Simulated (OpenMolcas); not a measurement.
# Au³⁺ among point charges: CASSCF and CASPT2 levels and susceptibility, part 2 of 2

How does a field of 6 point charges split the states of Au³⁺, and what χT follows?

OpenMolcas 26.06; ANO-RCC-VTZP, DKH2, active space 8 electrons in 5 orbitals (5d), orbitals: per spin and parity. Surroundings: 6 point charges of -1 e arranged as an octahedron (Oh), 2.06 Å from the ion. The steps go on from the part before.

### Step 6. CASPT2: IPEA 0.25, imaginary shift 0.1 (closed shells correlated: 5s 5p)

a.inp

```
>>> COPY JOB001 $Project.JobIph
&CASPT2
Multistate=10 1 2 3 4 5 6 7 8 9 10
NoMult
Frozen=14 16
IPEA=0.25
Imaginary=0.1
MaxIter=60
WThr=0.0 0.3 0.05
PrWF=0.5
NoMix
>>> COPY JOB002 $Project.JobIph
&CASPT2
Multistate=15 1 2 3 4 5 6 7 8 9 10 11 12 13 14 15
NoMult
Frozen=14 16
IPEA=0.25
Imaginary=0.1
MaxIter=60
WThr=0.0 0.3 0.05
PrWF=0.5
NoMix
```

Log:

```text
Orbital specifications:
      -----------------------

      Symmetry species                           1   2
                                                ag  au
      Frozen orbitals                           14  16
      Inactive orbitals                          1   3
      Active orbitals                            5   0
      Secondary orbitals                        22  23
      Deleted orbitals                           0   0
      Number of basis functions                 42  42
Type of calculation                        SS-CASPT2
      Fock operator                              state-specific
      IPEA shift                                 0.25
      Real shift                                 0.00
      Imaginary shift                            0.10
      The input orbitals will be transformed to quasi-canonical
Reference energy:      -18996.1629563933
      E2 (Non-variational):      -0.4019974099
      Shift correction:          -0.0001330748
      E2 (Variational):          -0.4021304846
      Total energy:          -18996.5650868779
      Residual norm:              0.0000002336
      Reference weight:           0.93792
      Contributions to the CASPT2 correlation energy
      Active & Virtual Only:         -0.1856017093
      One Inactive Excited:          -0.1613110165
      Two Inactive Excited:          -0.0550846841
Reference energy:      -18996.1454946674
      E2 (Non-variational):      -0.4022309539
      Shift correction:          -0.0001346201
      E2 (Variational):          -0.4023655740
      Total energy:          -18996.5478602414
      Residual norm:              0.0000003108
      Reference weight:           0.93778
      Contributions to the CASPT2 correlation energy
      Active & Virtual Only:         -0.1857981144
      One Inactive Excited:          -0.1613844019
      Two Inactive Excited:          -0.0550484377
::    CASPT2 Root  1     Total energy: -18996.56508688
::    CASPT2 Root  2     Total energy: -18996.54786024
::    CASPT2 Root  3     Total energy: -18996.54801858
::    CASPT2 Root  4     Total energy: -18996.54741913
::    CASPT2 Root  5     Total energy: -18996.53417368
::    CASPT2 Root  6     Total energy: -18996.53434343
::    CASPT2 Root  7     Total energy: -18996.53405186
::    CASPT2 Root  8     Total energy: -18996.49738238
::    CASPT2 Root  9     Total energy: -18996.49748940
::    CASPT2 Root 10     Total energy: -18996.49779466
Orbital specifications:
      -----------------------

      Symmetry species                           1   2
                                                ag  au
      Frozen orbitals                           14  16
      Inactive orbitals                          1   3
      Active orbitals                            5   0
      Secondary orbitals                        22  23
      Deleted orbitals                           0   0
      Number of basis functions                 42  42
Type of calculation                        SS-CASPT2
      Fock operator                              state-specific
      IPEA shift                                 0.25
      Real shift                                 0.00
      Imaginary shift                            0.10
      The input orbitals will be transformed to quasi-canonical
Reference energy:      -18996.0986916770
      E2 (Non-variational):      -0.4150857024
      Shift correction:          -0.0001929313
      E2 (Variational):          -0.4152786338
      Total energy:          -18996.5139703108
      Residual norm:              0.0000003497
      Reference weight:           0.93277
      Contributions to the CASPT2 correlation energy
      Active & Virtual Only:         -0.1961544506
      One Inactive Excited:          -0.1601315328
      Two Inactive Excited:          -0.0587997191
Reference energy:      -18996.0986916770
      E2 (Non-variational):      -0.4151790217
      Shift correction:          -0.0001934421
      E2 (Variational):          -0.4153724639
      Total energy:          -18996.5140641408
      Residual norm:              0.0000003480
      Reference weight:           0.93273
      Contributions to the CASPT2 correlation energy
      Active & Virtual Only:         -0.1962379221
      One Inactive Excited:          -0.1601413854
      Two Inactive Excited:          -0.0587997142
::    CASPT2 Root  1     Total energy: -18996.51397031
::    CASPT2 Root  2     Total energy: -18996.51406414
::    CASPT2 Root  3     Total energy: -18996.49989292
::    CASPT2 Root  4     Total energy: -18996.50001725
::    CASPT2 Root  5     Total energy: -18996.49928781
::    CASPT2 Root  6     Total energy: -18996.48457136
::    CASPT2 Root  7     Total energy: -18996.47565054
::    CASPT2 Root  8     Total energy: -18996.47565671
::    CASPT2 Root  9     Total energy: -18996.47567399
::    CASPT2 Root 10     Total energy: -18996.46625139
::    CASPT2 Root 11     Total energy: -18996.46634811
::    CASPT2 Root 12     Total energy: -18996.46466227
::    CASPT2 Root 13     Total energy: -18996.46456134
::    CASPT2 Root 14     Total energy: -18996.46453803
::    CASPT2 Root 15     Total energy: -18996.35945718
```

This run: 2.6 s of run time, 1 thread of AMD EPYC 9R45 (Zen 5), shared host.

SS-CASPT2: lowest energy less the reference's lowest, -0.4021 hartree; reference weights 0.930 to 0.938.

Spin-free states, with their symmetry labels:

```csv
state,degeneracy,E (cm-1),free-ion L (%)
3A2,1,0,F (100)
3T2,3,3801,F (100)
3T1,3,6781,F (98)
1E,2,11208,D (86)
1T2,3,14344,D (94)
3T1,3,14821,P (98)
1A1,1,17671,G (99)
1T1,3,19627,G (100)
1E,2,21681,G (86)
1T2,3,22057,G (94)
1A1,1,45131,S (99)
```

With spin-orbit coupling:

| E (cm-1) | Degeneracy | Label | 2S+1 |
| --- | --- | --- | --- |
| 0 | 3 | T2 | 3 |
| 2500 | 2 | E | 3 |
| 3320 | 3 | T1 | 3 |
| 4450 | 1 | A1 | 3 |
| 8360 | 2 | E | 1 |
| 9530 | 3 | T2 | 3 |
| 14100 | 1 | A2 | 3 |
| 15150 | 3 | T2 | 3 |
| 15430 | 3 | T1 | 3 |
| 20540 | 3 | T2 | 3 |
| 21540 | 1 | A1 | 3 |
| 22630 | 2 | E | 3 |
| 25090 | 3 | T1 | 3 |
| 26980 | 1 | A1 | 1 |
| 28110 | 2 | E | 1 |
| 28510 | 3 | T1 | 1 |
| 30000 | 3 | T2 | 1 |
| 34320 | 2 | E | 1 |
| 34500 | 3 | T2 | 1 |
| 58750 | 1 | A1 | 1 |

Powder χT (cm³ K/mol): 2.49 at 2 K, 2.49 at 5 K, 2.50 at 10 K, 2.50 at 20 K, 2.52 at 50 K, 2.56 at 100 K, 2.59 at 150 K, 2.62 at 200 K, 2.66 at 250 K, 2.69 at 300 K.

### Step 7. The methods side by side

A. CASSCF
B. SS-CASPT2, IPEA 0.25, imaginary shift 0.1 (closed shells correlated: 5s 5p)

| method | ground state | first state of that spin (cm-1) | first gap with spin-orbit (cm-1) | χT at 300 K |
| --- | --- | --- | --- | --- |
| A | 3A2 | 3T2 3832 | 2567.4 | 2.70 |
| B | 3A2 | 3T2 3801 | 2495.1 | 2.69 |

### Step 8. Results

What follows sums up all 2 parts.

| quantity | value |
| --- | --- |
| method | SS-CASPT2, IPEA 0.25, imaginary shift 0.1 (closed shells correlated: 5s 5p) |
| spin-free ground state | 3A2, 1-fold in its orbital part |
| first state of the same spin within the active space | 3T2 at 3800 cm⁻¹ |
| lowest level | 3-fold T2 |
| next level | 2495.1 cm⁻¹ |
| χT at 300 K | 2.69 cm³ K/mol |
| effective moment at 300 K | 4.64 μB |

Cost by method:

```csv
method,time of its own steps,time with the reference
A. CASSCF,3.2 s,3.2 s
"B. SS-CASPT2, IPEA 0.25, imaginary shift 0.1, +5s 5p",2.6 s,5.8 s
```

Times are of one thread on a shared host.

The spin-free ground state (3A2) comes to 100 % from free-ion F terms and keeps the highest spin of the shell. χT at 300 K is 2.69, against 1.00 cm³ K/mol for the spin alone, so orbital moment adds to it. CASPT2 does not keep the components of a term degenerate, and the means are used. The field of point charges can differ much from that of real complexes. Point charges carry no covalency, so the field is a model and not that of real ligands.
